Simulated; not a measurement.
**Al: superlattices**

This session works out the formation energy and gap of short-period superlattices, starting from Al.

Method: DFT PBE, scalar-relativistic, plane waves, PAW.

3 further runs of the same task are left out: 1 for a known fault of the program, 2 set aside as unsound or not needed.

**1. The system as given**

Symmetry: Im-3m, No. 229, cubic system. The conventional cell has a = 3.235 Å, b = 3.235 Å, c = 3.235 Å, α = 90.00°, β = 90.00°, γ = 90.00°. Al (site symmetry m-3m) has 8 Al at 2.80 Å as nearest neighbours.

As a file:

```cif
data_structure
_symmetry_space_group_name_H-M 'Im-3m'
_symmetry_Int_Tables_number 229
_cell_length_a 3.2350
_cell_length_b 3.2350
_cell_length_c 3.2350
_cell_angle_alpha 90.000
_cell_angle_beta 90.000
_cell_angle_gamma 90.000
_cell_volume 33.86
loop_
_atom_site_label
_atom_site_type_symbol
_atom_site_symmetry_multiplicity
_atom_site_Wyckoff_symbol
_atom_site_fract_x
_atom_site_fract_y
_atom_site_fract_z
_atom_site_occupancy
Al1 Al 2 a 0.00000 0.00000 0.00000 1
```

It goes back to an entry of the Materials Project, which need not be the stable form.

It is the result of an earlier relaxation at this level (volume 16.93 Å³/atom; gap on the mesh: none (metal)).

**2. The second end member**

Zn is put into the same structure and relaxed.

The cell holds 1 Zn: a = 2.763 Å, b = 2.763 Å, c = 2.763 Å, α = 109.47°, β = 109.47°, γ = 109.47°.

**3. Probe: one point at the start (Zn)**

Contents of input.yaml:

```yaml
crystal:
  lattice:
    - [-1.5949620261, 1.5949620261, 1.5949620261]
    - [1.5949620261, -1.5949620261, 1.5949620261]
    - [1.5949620261, 1.5949620261, -1.5949620261]
  atoms:
    - { symbol: Zn, position: [0.0, 0.0, 0.0] }
basis:
  ecutwfc: 420
kpoints:
  mp_grid: { grid: [8, 8, 8] }
hamiltonian:
  xc: pbe
scf:
  occupations: { method: gaussian, width: 0.1 }
output:
  forces: true
  stress: true
  eigenvalues: true
```

Run with:

```bash
$ dft run input.yaml --threads 2 --pin off --max-ram 5120MiB --backend cpu --events-out ev --progress --plain --runs-dir out
```

Standard output (excerpt; [...] marks lines left out):

```text
[...]
SCF converged after 6 iterations
Free energy (F): -3318.920627 eV
[...]
E sigma→0 (E₀):  -3318.919526 eV
Entropy (-TS):   -0.002204 eV (-2.204 meV/atom)
Fermi energy:    10.027223 eV
[...]
--- Forces (eV/Å), atoms counted from 1 ---
  atom   1  Zn    -0.00000000     0.00000000     0.00000000
[...]
--- Stress (GPa, compression-positive) ---
       -3.706840       0.000000      -0.000000
       -0.000000      -3.706840       0.000000
       -0.000000       0.000000      -3.706840
  P = ⅓ Tr σ = -3.7068 GPa (-37.068 kbar)
--- Band table (eV; the first three rows and the last of 29) ---
  k-point 0: bands = ["0.2284", "2.5629", "2.5629", "2.5629", "3.0185", "3.0185", "28.3306", "28.3306", "28.3306", "30.1447"]
[...]
```

It took 0.36 s on 2 threads of Arm Neoverse V1, shared host; peak memory 0.25 GiB.

The probe gives pressure -3.7 GPa, largest force 0.00 eV/Å, gap on this mesh none (metal). By this gap the next run takes a mesh of 18×18×18.

**4. Relaxing cell and atoms (Zn)**

input.yaml, as its differences from that of step 3:

```diff
@@ -10,3 +10,3 @@
 kpoints:
-  mp_grid: { grid: [8, 8, 8] }
+  mp_grid: { grid: [18, 18, 18] }
 hamiltonian:
@@ -19 +19,6 @@
   eigenvalues: true
+relax:
+  adjacent_minimum: "off"
+  f_tol: 0.005
+  max_steps: 80
+  cell: { stress_tol: 0.05 }
```

Run with:

```bash
$ dft run input.yaml --threads 2 --pin off --max-ram 5120MiB --backend cpu --events-out ev --progress --plain --runs-dir out
```

Standard output:

```text
Warning: RAYON_NUM_THREADS=2 ignored (pool sized by the plan → 2); use --threads N
Engine: dft, aarch64-unknown-linux-gnu
Pseudopotentials: kind: paw
Pseudopotential: Zn, paw, valence charge 12, recommended cutoff 420 eV (normal), Zn.paw
Functional definition: PBE
  parameter kappa = 0.804
  parameter beta = 0.06672455060314922
  exchange = pbe_x(kappa = kappa, mu = beta*pi^2/3)
  correlation = pbe_c(beta = beta)
Crystal: 1 atoms, lattice volume = 16.230 Å³
Basis set: ecut = 420 eV, 321 PW (Γ), exchange–correlation on 40×40×40 points (8 copies of the dense FFT grid, shifted against one another)
Bands: 10, of which v1, the nominal top of the filled ones, is band 6 counted from 1 (5 counted from 0)
Symmetry: 48 space group operations
Space group: Im-3m (ITA 229), of the structure as read, at distance tolerance 2.5e-5 Å
k-points: 195 of 5832
Non-local potential: Zn, projectors of the file, l = 0: 2, l = 1: 2, l = 2: 3, l = 3: 1
PAW form: soft (Blöchl's): semilocal exchange-correlation on the pseudo side does not see the compensation charge
PAW one-centre angular grid: Zn, 590 points (default); XC on 64 Gauss nodes
Initial density: superposition of atomic densities (neutral atoms: chi_scale 0, normalization atom), corrected by the library's trained network
Initial wavefunctions: pseudopotential atomic-orbital guess
Functional: x = pbe(κ = 0.804, μ = 0.2195149727645171), c = pbe(β = 0.06672455060314922)
SCF iter   1: F=—  HF=-3318.936273 eV  |F-HF|=—  |Δ(HF+E_count)|=         —  Δρ=3.69e-3  dr2=1.34e-3  ethr=1.77e-3  ⟨swp⟩=4.8  Hψ=12388  notcnv=0
preconditioner: auto → none  [metal: Δε(μ)=0.010 eV  Ē_g=16.716 eV  σ=0.100 eV  W_gap=0.06  n_scr=0 (ndim 8)  ℏωp=31.9 eV  f_vac=0.000  D(μ)=0.29/eV (n_scr^D=0)]
SCF iter   2: F=—  HF=-3318.936199 eV  |F-HF|=—  |Δ(HF+E_count)|=   7.46e-5  Δρ=3.02e-3  dr2=7.88e-4  ethr=1.12e-5  ⟨swp⟩=2.0  Hψ=4608  notcnv=0
SCF iter   3: F=—  HF=-3318.935774 eV  |F-HF|=—  |Δ(HF+E_count)|=   4.25e-4  Δρ=4.96e-4  dr2=1.61e-5  ethr=6.57e-6  ⟨swp⟩=2.0  Hψ=2911  notcnv=0
SCF iter   4: F=—  HF=-3318.935771 eV  |F-HF|=—  |Δ(HF+E_count)|=   2.53e-6  Δρ=1.66e-4  dr2=2.52e-6  ethr=1.34e-7  ⟨swp⟩=2.0  Hψ=3096  notcnv=0
SCF iter   5: F=—  HF=-3318.935772 eV  |F-HF|=—  |Δ(HF+E_count)|=   8.42e-7  Δρ=5.00e-5  dr2=2.17e-7  ethr=2.10e-8  ⟨swp⟩=2.0  Hψ=3092  notcnv=0
SCF iter   6: F=-3318.935772 eV  HF=-3318.935772 eV  |F-HF|=1.06e-7  |Δ(HF+E_count)|=   1.42e-8  Δρ=3.25e-5  dr2=9.75e-8  ethr=8.33e-10  ⟨swp⟩=4.5  Hψ=7484  notcnv=0
SCF 1 converged in 6 iterations: F = -3318.935772 eV  dr2 = 9.75e-8
relax step   1: F+E_penalty+E_count = -3318.93577216 eV  Δ(F+E_penalty+E_count) = +0.000e0 eV  max|allowed force component| = 0.000e0 eV/Å  Δτ_max = 0.0000 Å  P = -3.093 GPa  Ω = 16.230 Å³  (6 SCF iters, dr2 threshold 1.00e-7 eV, accepted)
Crystal: 1 atoms, lattice volume = 15.584 Å³
Initial density: handed on by an earlier stage of this run
Initial wavefunctions: those handed on with the density
iter 1 solved again at ethr=1.26e-5 eV; its pass at ethr=3.10e-3 eV (dr2=1.52e-3 eV) is discarded
SCF iter   1: F=—  HF=-3318.944938 eV  |F-HF|=—  |Δ(HF+E_count)|=         —  Δρ=3.70e-3  dr2=1.55e-3  ethr=1.26e-5  ⟨swp⟩=1.4  Hψ=18468  notcnv=0
preconditioner: auto → none  [metal: Δε(μ)=0.070 eV  Ē_g=16.998 eV  σ=0.100 eV  W_gap=0.38  n_scr=0 (ndim 8)  ℏωp=32.6 eV  f_vac=0.000  D(μ)=0.28/eV (n_scr^D=0)]
SCF iter   2: F=—  HF=-3318.944595 eV  |F-HF|=—  |Δ(HF+E_count)|=   3.44e-4  Δρ=1.68e-3  dr2=1.76e-4  ethr=1.26e-5  ⟨swp⟩=2.0  Hψ=3046  notcnv=0
SCF iter   3: F=—  HF=-3318.944428 eV  |F-HF|=—  |Δ(HF+E_count)|=   1.67e-4  Δρ=4.39e-4  dr2=3.07e-5  ethr=1.47e-6  ⟨swp⟩=2.0  Hψ=3085  notcnv=0
SCF iter   4: F=—  HF=-3318.944415 eV  |F-HF|=—  |Δ(HF+E_count)|=   1.32e-5  Δρ=7.11e-5  dr2=4.30e-7  ethr=2.56e-7  ⟨swp⟩=2.1  Hψ=2959  notcnv=0
SCF iter   5: F=-3318.944415 eV  HF=-3318.944415 eV  |F-HF|=1.10e-8  |Δ(HF+E_count)|=   2.42e-7  Δρ=4.36e-6  dr2=2.21e-9  ethr=8.33e-10  ⟨swp⟩=5.5  Hψ=10363  notcnv=0
SCF 2 converged in 5 iterations: F = -3318.944415 eV  dr2 = 2.21e-9
relax step   2: F+E_penalty+E_count = -3318.94441538 eV  Δ(F+E_penalty+E_count) = -8.643e-3 eV  max|allowed force component| = 0.000e0 eV/Å  Δτ_max = 0.0000 Å  P = -0.914 GPa  Ω = 15.584 Å³  energy of the carried Pulay correction = +3.591e-4 eV  (5 SCF iters, dr2 threshold 1.00e-7 eV, accepted)
Crystal: 1 atoms, lattice volume = 15.329 Å³
iter 1 solved again at ethr=2.44e-6 eV; its pass at ethr=3.10e-3 eV (dr2=2.93e-4 eV) is discarded
SCF iter   1: F=—  HF=-3318.945286 eV  |F-HF|=—  |Δ(HF+E_count)|=         —  Δρ=1.58e-3  dr2=2.74e-4  ethr=2.44e-6  ⟨swp⟩=2.2  Hψ=17822  notcnv=0
preconditioner: auto → none  [metal: Δε(μ)=0.053 eV  Ē_g=17.176 eV  σ=0.100 eV  W_gap=0.29  n_scr=0 (ndim 8)  ℏωp=32.9 eV  f_vac=0.000  D(μ)=0.27/eV (n_scr^D=0)]
SCF iter   2: F=—  HF=-3318.945224 eV  |F-HF|=—  |Δ(HF+E_count)|=   6.17e-5  Δρ=6.88e-4  dr2=2.91e-5  ethr=2.28e-6  ⟨swp⟩=2.0  Hψ=3019  notcnv=0
SCF iter   3: F=—  HF=-3318.945195 eV  |F-HF|=—  |Δ(HF+E_count)|=   2.97e-5  Δρ=1.91e-4  dr2=5.54e-6  ethr=2.43e-7  ⟨swp⟩=2.0  Hψ=3102  notcnv=0
SCF iter   4: F=-3318.945192 eV  HF=-3318.945192 eV  |F-HF|=2.00e-8  |Δ(HF+E_count)|=   2.29e-6  Δρ=2.88e-5  dr2=7.45e-8  ethr=8.33e-10  ⟨swp⟩=3.7  Hψ=8806  notcnv=0
SCF 3 converged in 4 iterations: F = -3318.945192 eV  dr2 = 7.45e-8
relax step   3: F+E_penalty+E_count = -3318.94519230 eV  Δ(F+E_penalty+E_count) = -7.769e-4 eV  max|allowed force component| = 0.000e0 eV/Å  Δτ_max = 0.0000 Å  P = +0.142 GPa  Ω = 15.329 Å³  energy of the carried Pulay correction = +5.053e-4 eV  (4 SCF iters, dr2 threshold 1.00e-7 eV, accepted)
Crystal: 1 atoms, lattice volume = 15.361 Å³
iter 1 solved again at ethr=4.01e-8 eV; its pass at ethr=3.10e-3 eV (dr2=4.81e-6 eV) is discarded
SCF iter   1: F=—  HF=-3318.945191 eV  |F-HF|=—  |Δ(HF+E_count)|=         —  Δρ=2.09e-4  dr2=4.15e-6  ethr=4.01e-8  ⟨swp⟩=2.1  Hψ=17298  notcnv=0
preconditioner: auto → none  [metal: Δε(μ)=0.056 eV  Ē_g=17.180 eV  σ=0.100 eV  W_gap=0.31  n_scr=0 (ndim 8)  ℏωp=32.8 eV  f_vac=0.000  D(μ)=0.27/eV (n_scr^D=0)]
SCF iter   2: F=—  HF=-3318.945189 eV  |F-HF|=—  |Δ(HF+E_count)|=   1.65e-6  Δρ=7.34e-5  dr2=3.85e-7  ethr=3.45e-8  ⟨swp⟩=2.0  Hψ=3050  notcnv=0
SCF iter   3: F=—  HF=-3318.945188 eV  |F-HF|=—  |Δ(HF+E_count)|=   4.51e-7  Δρ=2.77e-5  dr2=8.33e-8  ethr=4.23e-10  ⟨swp⟩=6.0  Hψ=10926  notcnv=0
SCF iter   4: F=-3318.945188 eV  HF=-3318.945188 eV  |F-HF|=6.66e-10  |Δ(HF+E_count)|=   2.84e-8  Δρ=3.11e-6  dr2=1.06e-9  ethr=4.23e-10  ⟨swp⟩=4.0  Hψ=6092  notcnv=0
SCF 4 converged in 4 iterations: F = -3318.945188 eV  dr2 = 1.06e-9
relax step   4: F+E_penalty+E_count = -3318.94518841 eV  Δ(F+E_penalty+E_count) = +3.898e-6 eV  max|allowed force component| = 0.000e0 eV/Å  Δτ_max = 0.0000 Å  P = +0.003 GPa  Ω = 15.361 Å³  energy of the carried Pulay correction = +4.867e-4 eV  (4 SCF iters, dr2 threshold 5.07e-8 eV, accepted)
Initial wavefunctions: pseudopotential atomic-orbital guess (no wavefunctions were taken with the density)
iter 1 solved again at ethr=8.11e-7 eV; its pass at ethr=3.10e-3 eV (dr2=9.74e-5 eV) is discarded
SCF iter   1: F=—  HF=-3318.944712 eV  |F-HF|=—  |Δ(HF+E_count)|=         —  Δρ=9.35e-5  dr2=4.14e-7  ethr=8.11e-7  ⟨swp⟩=2.1  Hψ=17163  notcnv=0
preconditioner: auto → none  [metal: Δε(μ)=0.056 eV  Ē_g=17.178 eV  σ=0.100 eV  W_gap=0.31  n_scr=0 (ndim 8)  ℏωp=32.8 eV  f_vac=0.000  D(μ)=0.27/eV (n_scr^D=0)]
SCF iter   2: F=—  HF=-3318.944710 eV  |F-HF|=—  |Δ(HF+E_count)|=   1.79e-6  Δρ=1.57e-4  dr2=1.80e-6  ethr=3.45e-9  ⟨swp⟩=2.2  Hψ=3228  notcnv=0
SCF iter   3: F=—  HF=-3318.944710 eV  |F-HF|=—  |Δ(HF+E_count)|=   1.03e-9  Δρ=3.33e-5  dr2=1.08e-7  ethr=3.45e-9  ⟨swp⟩=2.0  Hψ=3136  notcnv=0
SCF iter   4: F=—  HF=-3318.944710 eV  |F-HF|=—  |Δ(HF+E_count)|=   1.41e-7  Δρ=4.98e-6  dr2=1.35e-9  ethr=9.02e-10  ⟨swp⟩=2.0  Hψ=3135  notcnv=0
SCF iter   5: F=—  HF=-3318.944710 eV  |F-HF|=—  |Δ(HF+E_count)|=   1.45e-9  Δρ=2.04e-7  dr2=4.14e-12  ethr=1.00e-12  ⟨swp⟩=4.6  Hψ=9049  notcnv=0
SCF iter   6: F=-3318.944710 eV  HF=-3318.944710 eV  |F-HF|=0.00e0  |Δ(HF+E_count)|=  1.36e-12  Δρ=1.07e-8  dr2=7.69e-15  ethr=1.00e-12  ⟨swp⟩=4.7  Hψ=6745  notcnv=0
SCF 5 converged in 6 iterations: F = -3318.944710 eV  dr2 = 7.69e-15
relax step   5: F+E_penalty+E_count = -3318.94470999 eV  Δ(F+E_penalty+E_count) = +4.784e-4 eV  max|allowed force component| = 0.000e0 eV/Å  Δτ_max = 0.0000 Å  P = +0.003 GPa  Ω = 15.361 Å³  stress off target by 3.40e-3 GPa  SCF on the basis re-selected at this cell (its energy is not comparable with the rows above)  (6 SCF iters)
basis re-selected at this cell: Δ(F+E_penalty+E_count) = +4.784e-4 eV, ΔP = +0.001 GPa vs the last step (what re-selecting the basis moved, of the pressure what is left beyond the Pulay correction that the steps carried, after the strain that the cell walked since its last selection, with what the two solves' SCF thresholds leave and, on support functions, any second-order correction that the steps lacked; it is no measure of the basis error at this ecutwfc). This SCF's stress stands 3.40e-3 GPa from its target on what of the cell is left free (relax.cell.stress_tol is 5.00e-2 GPa) and its largest allowed force component is 0.00e0 eV/Å (relax.f_tol is 5.00e-3 eV/Å): within both
SCF converged after 6 iterations
Free energy (F): -3318.944710 eV
Harris-Foulkes:  -3318.944710 eV  (|F-HF|=0.00e0)
Internal energy: -3318.943368 eV  (E = F + TS)
E sigma→0 (E₀):  -3318.944039 eV
Entropy (-TS):   -0.001342 eV (-1.342 meV/atom)
Fermi energy:    10.973887 eV
--- Per-component energies (eV) ---
  E_band       = 47.924773
  E_kinetic    = 130.849153
  E_local      = -1537.594678  (includes V_loc(G=0)·N_el)
  E_nonlocal   = 610.985874
  E_hartree    = 644.214078
  E_xc         = -137.552853
  E_vxc        = -52.390353  (∫ρ·V_xc dr)
  E_paw        = -1825.155620  (= ΣΔE_a)
  E_vpaw       = -392.353059  (= ΣTr[D̂ρ^β])
  E_aug_tail   = -0.000318  (compensation charges beyond the density's cutoff)
  E_ewald      = -1204.689003
  E_smearing   = -0.001342  (= −TS)
  E_closure    = 0.000000  (closes the sum)
  Σ components = -3318.944710   (vs F -3318.944710, Δ=0.00e0)
--- Forces (eV/Å), atoms counted from 1 ---
  atom   1  Zn    -0.00000000     0.00000000     0.00000000
  max |Σ_I F_I| component: 1.07e-31 eV/Å
--- Stress (GPa, compression-positive) ---
        0.003395      -0.000000       0.000000
        0.000000       0.003395      -0.000000
       -0.000000      -0.000000       0.003395
  P = ⅓ Tr σ = 0.0034 GPa (0.034 kbar)
--- Band table (eV; the first three rows and the last of 195) ---
  k-point 0: bands = ["0.6009", "3.2386", "3.2386", "3.2386", "3.7420", "3.7420", "30.0237", "30.0237", "30.0237", "31.3860"]
  k-point 1: bands = ["0.6987", "3.2294", "3.2408", "3.2617", "3.7331", "3.7425", "28.5219", "29.2405", "29.5573", "30.5492"]
  k-point 2: bands = ["0.9880", "3.2028", "3.2482", "3.3289", "3.7108", "3.7443", "25.7742", "27.8861", "28.4412", "29.6093"]
  k-point 194: bands = ["2.6819", "2.6819", "3.9983", "3.9983", "3.9983", "15.1538", "15.1538", "15.1538", "18.4930", "19.5156"]
--- Relaxed structure (4 steps of the walk, 4 accepted, 1 SCFs on fresh bases) ---
  F+E_penalty+E_count = -3318.94470999 eV   max|allowed force component| = 0.000e0 eV/Å   (the final SCF, on the basis selected at the relaxed cell)
  cell:  # Å, volume = 15.3613 Å³
    - [-1.5659910305526494, 1.5659910305526494, 1.5659910305526494]
    - [1.5659910305526494, -1.5659910305526494, 1.5659910305526494]
    - [1.5659910305526494, 1.5659910305526494, -1.5659910305526494]
  atoms:
    - { symbol: Zn, position: [0.0, 0.0, 0.0] }
```

Run time: 6.5 s. Hardware: 2 threads of Arm Neoverse V1, shared host; peak memory 0.32 GiB.

Step by step:

| step | energy from step 1 (eV/cell) | largest force component (eV/Å) | pressure (GPa) | volume (Å³) |
| --- | --- | --- | --- | --- |
| 1 | 0.0000 | 0.0000 | -3.09 | 16.23 |
| 2 | -0.0086 | 0.0000 | -0.91 | 15.58 |
| 3 | -0.0094 | 0.0000 | 0.14 | 15.33 |
| 4 | -0.0094 | 0.0000 | 0.00 | 15.36 |
| 5 | -0.0089 | 0.0000 | 0.00 | 15.36 |

Step 1 is the start. Step 5 repeats the geometry before on a plane-wave basis chosen anew for that cell, so the energy can jump there without any move; the table keeps such jumps.

| input's cell | before | after | change |
| --- | --- | --- | --- |
| a (Å) | 2.763 | 2.712 | -1.8 % |
| b (Å) | 2.763 | 2.712 | -1.8 % |
| c (Å) | 2.763 | 2.712 | -1.8 % |
| volume (Å³/atom) | 16.23 | 15.36 | -5.4 % |

**5. Changing settings: mp_grid.grid [9, 9, 9]**

input.yaml, as its differences from that of step 4:

```diff
@@ -10,3 +10,3 @@
 kpoints:
-  mp_grid: { grid: [18, 18, 18] }
+  mp_grid: { grid: [9, 9, 9] }
 hamiltonian:
@@ -17,4 +17,4 @@
   forces: true
+  eigenvalues: true
   stress: true
-  eigenvalues: true
 relax:
```

Run with:

```bash
$ dft run input.yaml --threads 2 --pin off --max-ram 5120MiB --backend cpu --events-out ev --progress --plain --runs-dir out
```

Standard output (excerpt; [...] marks lines left out):

```text
Warning: RAYON_NUM_THREADS=2 ignored (pool sized by the plan → 2); use --threads N
[...]
[... 3 set-up lines as earlier in the session ...]
[...]
Crystal: 1 atoms, lattice volume = 16.230 Å³
Basis set: ecut = 420 eV, 321 PW (Γ), exchange–correlation on 40×40×40 points (8 copies of the dense FFT grid, shifted against one another)
Bands: 10, of which v1, the nominal top of the filled ones, is band 6 counted from 1 (5 counted from 0)
[... 2 set-up lines as earlier in the session ...]
k-points: 35 of 729
[...]
SCF iter   1: F=—  HF=-3318.924312 eV  |F-HF|=—  |Δ(HF+E_count)|=         —  Δρ=3.47e-3  dr2=1.05e-3  ethr=1.77e-3  ⟨swp⟩=4.8  Hψ=2208  notcnv=0
[...]
Entropy (-TS):   -0.000833 eV (-0.833 meV/atom)
Fermi energy:    11.036466 eV
[...]
--- Forces (eV/Å), atoms counted from 1 ---
  atom   1  Zn    -0.00000000     0.00000000     0.00000000
[...]
--- Stress (GPa, compression-positive) ---
        0.000483       0.000000      -0.000000
       -0.000000       0.000483      -0.000000
        0.000000       0.000000       0.000483
  P = ⅓ Tr σ = 0.0005 GPa (0.005 kbar)
--- Band table (eV; the first three rows and the last of 35) ---
  k-point 0: bands = ["0.6215", "3.2710", "3.2710", "3.2710", "3.7770", "3.7770", "30.1196", "30.1196", "30.1196", "31.4562"]
[...]
--- Relaxed structure (4 steps of the walk, 4 accepted, 1 SCFs on fresh bases) ---
  F+E_penalty+E_count = -3318.93445101 eV   max|allowed force component| = 0.000e0 eV/Å   (the final SCF, on the basis selected at the relaxed cell)
  cell:  # Å, volume = 15.3141 Å³
    - [-1.5643869491285398, 1.5643869491285398, 1.5643869491285398]
    - [1.5643869491285398, -1.5643869491285398, 1.5643869491285398]
    - [1.5643869491285398, 1.5643869491285398, -1.5643869491285398]
  atoms:
    - { symbol: Zn, position: [0.0, 0.0, 0.0] }
```

It took 2.2 s on 2 threads of Arm Neoverse V1, shared host; peak memory 0.26 GiB.

| run | ending | energy change | pressure (GPa) | gap (eV) | force (eV/Å) | cycles | time |
| --- | --- | --- | --- | --- | --- | --- | --- |
| step 4 | converged | 0 | 0.0 | 0.00 | 0.00 | - | 6.5 s |
| variant | converged | +10.3 meV/atom | 0.0 | 0.00 | 0.00 | - | 2.2 s |

Changing the k-point mesh moves the energy by +10.3 meV/atom. Sampling errors of the energy have no fixed sign. Cost: 2.2 s against 6.5 s. These settings are too coarse to quote as the system's properties.

**6. Building the 2/4 superlattice along [110]**

m/n counts planes of the exchanged element. Cell and atoms relax; the formation energy counts from both relaxed end members (-537.4089 eV an atom, and -3318.9440 eV an atom for Zn).

The cell holds 2 Al, 4 Zn: a = 2.742 Å, b = 2.742 Å, c = 13.434 Å, α = 90.00°, β = 90.00°, γ = 109.47°.

**7. Relaxation**

Contents of input.yaml:

```yaml
crystal:
  lattice:
    - [-0.914040216, -2.58529614, 0.0]
    - [2.742120648, 0.0, 0.0]
    - [0.0, 0.0, 13.4335928015]
  atoms:
    - { symbol: Al, position: [0.0, 0.0, 0.0] }
    - { symbol: Al, position: [0.5, 0.5, 0.1666666667] }
    - { symbol: Zn, position: [1.0, 1.0, 0.3333333333] }
    - { symbol: Zn, position: [0.5, 0.5, 0.5] }
    - { symbol: Zn, position: [1.0, 1.0, 0.6666666667] }
    - { symbol: Zn, position: [0.5, 0.5, 0.8333333333] }
basis:
  ecutwfc: 420
kpoints:
  mp_grid: { grid: [14, 14, 4] }
hamiltonian:
  xc: pbe
scf:
  occupations: { method: gaussian, width: 0.1 }
output:
  forces: true
  stress: true
  eigenvalues: true
  populations: true
relax:
  adjacent_minimum: "off"
  f_tol: 0.01
  max_steps: 45
  cell: { stress_tol: 0.05 }
```

Run with:

```bash
$ dft run input.yaml --threads 2 --pin off --max-ram 5120MiB --backend cpu --events-out ev --progress --plain --runs-dir out
```

Standard output (excerpt; [...] marks lines left out):

```text
Warning: RAYON_NUM_THREADS=2 ignored (pool sized by the plan → 2); use --threads N
[...]
[... 1 set-up line as earlier in the session ...]
Pseudopotential: Al, paw, valence charge 3, recommended cutoff 420 eV (normal), Al.paw
[... 2 set-up lines as earlier in the session ...]
[...]
Crystal: 6 atoms, lattice volume = 95.233 Å³
Basis set: ecut = 420 eV, 1883 PW (Γ), exchange–correlation on 40×40×180 points (8 copies of the dense FFT grid, shifted against one another)
Bands: 33, of which v1, the nominal top of the filled ones, is band 27 counted from 1 (26 counted from 0)
Symmetry: 8 space group operations
Space group: Cmme (ITA 67), of the structure as read, at distance tolerance 4.6e-5 Å
k-points: 171 of 784
[...]
SCF iter   1: F=—  HF=-14350.525581 eV  |F-HF|=—  |Δ(HF+E_count)|=         —  Δρ=3.60e-3  dr2=3.82e-1  ethr=1.77e-3  ⟨swp⟩=7.2  Hψ=25594  notcnv=0  defer=9
[...]
relax step   7: F+E_penalty+E_count = -14350.76035927 eV  Δ(F+E_penalty+E_count) = +2.831e-2 eV  max|allowed force component| = 8.812e-2 eV/Å  Δτ_max = 0.0222 Å  P = +1.328 GPa  Ω = 95.511 Å³  energy of the carried Pulay correction = -1.391e-4 eV  (9 SCF iters, dr2 threshold 6.00e-7 eV, [...]
relax step   9: F+E_penalty+E_count = -14350.81243945 eV  Δ(F+E_penalty+E_count) = -3.929e-3 eV  max|allowed force component| = 5.585e-2 eV/Å  Δτ_max = 0.0441 Å  P = +0.106 GPa  Ω = 96.030 Å³  energy of the carried Pulay correction = -3.990e-4 eV  (8 SCF iters, dr2 threshold 6.00e-7 eV, accepted)
relax step  10: F+E_penalty+E_count = -14350.81383756 eV  Δ(F+E_penalty+E_count) = -1.398e-3 eV  max|allowed force component| = 7.525e-3 eV/Å  Δτ_max = 0.0197 Å  P = -0.058 GPa  Ω = 96.236 Å³  energy of the carried Pulay correction = -5.015e-4 eV  (7 SCF iters, dr2 threshold 1.95e-7 eV, accepted)
```

[end of part 1 of 2]
